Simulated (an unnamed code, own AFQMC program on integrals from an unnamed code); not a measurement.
# AsH₃ (singlet): AFQMC on the coupled-cluster ladder as a free ligand, def2-TZVP, part 2 of 2

unnamed code, Gaussian basis, and an in-house AFQMC program on its integrals; all values are calculated; def2-TZVP, frozen cores.

## 11. Phaseless AFQMC, single-determinant trial on RHF

It reads the integrals that the CCSD(T) run on this determinant wrote.

On the command line:

```console
$ afqmc ham --method phaseless --trial hf --walkers 4000 --populations 20 --least-time 40 --time-step 0.005 --steps-per-block 20 --equilibration-blocks 112 --max-blocks 4000 --target-error 0.00051 --factor-cut 1e-05 --seed 6626 --taylor-order 6
```

Log:

```text
orbitals 52  electrons 4 4  factors 405 of 474
reference energy -2235.93049826 Eh
CCSD correlation -0.17681832 Eh in 9 cycles, weight of the determinant in the CISD state 0.9054
energy of the start -2235.930498 Eh
 block  time / (1/Eh)  mean weight  energy / Eh
     1     0.100  1.0007  -2235.966461
     2     0.200  1.0014  -2235.993409
     3     0.300  1.0010  -2236.014468
     4     0.400  1.0010  -2236.030986
     5     0.500  1.0009  -2236.043690
     6     0.600  1.0007  -2236.054604
     7     0.700  1.0004  -2236.064193
     8     0.800  1.0004  -2236.070740
     9     0.900  1.0004  -2236.074697
    10     1.000  1.0002  -2236.080638
    19     1.900  0.9997  -2236.103928
    28     2.800  1.0001  -2236.115228
    37     3.700  1.0000  -2236.116065
    46     4.600  1.0000  -2236.113003
    55     5.500  1.0002  -2236.111769
    64     6.400  1.0003  -2236.114101
    73     7.300  1.0000  -2236.114343
    82     8.200  1.0002  -2236.112582
    91     9.100  1.0003  -2236.115345
   100    10.000  0.9999  -2236.114716
   109    10.900  1.0000  -2236.115378
   118    11.800  0.9999  -2236.114200
   127    12.700  0.9999  -2236.115541
   136    13.600  1.0002  -2236.115799
   145    14.500  0.9999  -2236.115252
   154    15.400  0.9999  -2236.115594
   163    16.300  0.9999  -2236.113037
   172    17.200  1.0003  -2236.115392
   181    18.100  0.9998  -2236.112882
   190    19.000  0.9998  -2236.114165
   199    19.900  1.0000  -2236.114467
   208    20.800  1.0003  -2236.117538
   217    21.700  0.9999  -2236.118281
   226    22.600  1.0000  -2236.112740
   235    23.500  0.9999  -2236.115788
   244    24.400  0.9998  -2236.113823
   253    25.300  0.9999  -2236.118444
   262    26.200  0.9997  -2236.113172
   271    27.100  0.9999  -2236.113586
   280    28.000  0.9999  -2236.115256
   289    28.900  0.9998  -2236.118838
   298    29.800  0.9998  -2236.114177
   307    30.700  1.0002  -2236.116200
   316    31.600  1.0001  -2236.114124
   325    32.500  0.9998  -2236.118676
   334    33.400  1.0000  -2236.115168
   343    34.300  0.9999  -2236.113534
   352    35.200  0.9999  -2236.113485
   361    36.100  1.0000  -2236.111514
   370    37.000  1.0002  -2236.111697
error from the spread of 20 populations
energy -2236.114835 +/- 0.000497 Eh
```

Energy -60847.7845 ± 0.0135 eV. Caveats: constraint bias not in the error.

## 12. Free-projection AFQMC, CISD trial on RHF

It reads the integrals that the CCSD(T) run on this determinant wrote.

On the command line:

```console
$ afqmc ham --method free --trial cisd --walkers 4000 --time-step 0.03 --max-blocks 4000 --target-error 0.0002 --factor-cut 1e-05 --seed 2423 --times 0,0.3,0.6,1.2,1.8,2.4,3.6,4.8,6 --taylor-order 8
```

Log:

```text
orbitals 52  electrons 4 4  factors 405 of 474
reference energy -2235.93049826 Eh
CCSD correlation -0.17681832 Eh in 9 cycles, weight of the determinant in the CISD state 0.9054
repeat  energy at the last time / Eh  error
    10  -2236.113498  0.000161
    20  -2236.113460  0.000099
    30  -2236.113566  0.000120
time / (1/Eh)  energy / Eh  error  mean overlap
  0.00  -2236.107304  0.000024  1.1045
  0.30  -2236.110890  0.000028  1.1038
  0.60  -2236.112215  0.000036  1.1028
  1.20  -2236.113136  0.000033  1.1046
  1.80  -2236.113475  0.000045  1.1033
  2.40  -2236.113563  0.000040  1.1023
  3.60  -2236.113690  0.000061  1.1098
  4.80  -2236.113784  0.000076  1.0999
  6.00  -2236.113530  0.000121  1.1089
energy -2236.113530 +/- 0.000121 Eh
```

Energy -60847.7490 ± 0.0033 eV. Caveats: remainder of the start not in the error.

## 13. UHF

in.yaml reads:

```yaml
crystal:
  periodic: [false, false, false]
  atoms:
    - {symbol: As, position_ang: [-0.632097, 0.322906, -0.959999]}
    - {symbol: H, position_ang: [-1.688889, 1.421803, -0.985754]}
    - {symbol: H, position_ang: [-1.526461, -0.630278, -1.745235]}
    - {symbol: H, position_ang: [0.020887, 0.846319, -2.234632]}
basis:
  gaussian: {orbitals: def2-TZVP}
magnetization: {spin_polarized: true, initial_magnetization: 0}
hamiltonian: {xc: hf}
output: {orbitals: {seedname: orbitals}}
```

On the command line:

```console
$ dft run in.yaml --threads 1 --pin off --events-out ev --progress --plain --max-ram 24576MiB --backend cuda --devices 0, --max-vram 18GiB
```

Log:

```text
Functional definition: HF
  name "HF"
  cite "Fock, Z. Phys. 61, 126 (1930) doi:10.1007/BF01340294"
  parent pbe
  exchange = exact_x
  correlation = 0
474 factors; integrals over basis functions are off by at most 1.1e-3 eV
mean field evaluation 1: about -60842.2951 eV, gradient 6.1e0 eV
mean field evaluation 2: about -60842.2966 eV, gradient 6.1e0 eV
mean field evaluation 4: about -60842.7649 eV, gradient 4.5e-1 eV
mean field evaluation 8: about -60842.7684 eV, gradient 2.6e-4 eV
mean field -60842.76840721 eV, -2235.9304982553 hartree, gradient 1.5e-5 eV, S^2 0.000000; 0 other end points of the search recorded, 0 dependent functions left out
reference -60842.76840721 eV, -2235.9304982553 hartree; 18, 18 occupied and 48, 48 virtual orbitals, 474 factors
Total energy: -60842.76840721 eV, -2235.9304982553 hartree
```

Wall time 2.7 s (1 × NVIDIA H100 80GB HBM3 with 1 thread of AMD EPYC 7R13 (Zen 3), shared host); peak host memory 1.7 GiB.

From the report: ⟨S²⟩ of the determinant 0.000 (pure singlet: 0.00).

## 14. All levels side by side

On the RHF determinant, counted from CCSDT(Q) (a yardstick, not exact):

```tsv
level	energy (eV)	from CCSDT(Q) (kcal/mol)	statistical error (kcal/mol)
HF	-60842.7684	+114.92	
MP2	-60846.8137	+21.64	
CCSD	-60847.5799	+3.97	
CCSD(T)	-60847.7264	+0.59	
CCSDT(Q)	-60847.7519	0.00	
Phaseless AFQMC, CISD trial, step 0.005, 4000 walkers	-60847.7460	+0.14	0.06
Phaseless AFQMC, single-determinant trial, step 0.005, 4000 walkers	-60847.7845	-0.75	0.31
Free-projection AFQMC, CISD trial, step 0.03, 4000 walkers	-60847.7490	+0.07	0.08
```

The functionals' totals stand on their own zeros and serve differences with other points: PBE -60880.486 eV; r2SCAN -60889.530 eV; PBE0 -60882.344 eV; B3LYP -60891.203 eV; wB97M-V -60886.030 eV; B2PLYP -60878.385 eV.

## 15. What came out

This closing draws on all 2 parts.

```
                                                      quantity                  value
                                  CCSD(T) on RHF from CCSDT(Q)         +0.59 kcal/mol
              Phaseless AFQMC, CISD trial on RHF from CCSDT(Q)  +0.14 ± 0.06 kcal/mol
Phaseless AFQMC, single-determinant trial on RHF from CCSDT(Q)  -0.75 ± 0.31 kcal/mol
        Free-projection AFQMC, CISD trial on RHF from CCSDT(Q)  +0.07 ± 0.08 kcal/mol
```

What this shows: On RHF the phaseless walk with the CISD trial lies +0.14 kcal/mol from CCSDT(Q), within three error bars. Free projection has no constraint; at the last time it gives +0.07 ± 0.08 kcal/mol. Error bars are statistical and leave out the constraint, the time step and what remains of the start.
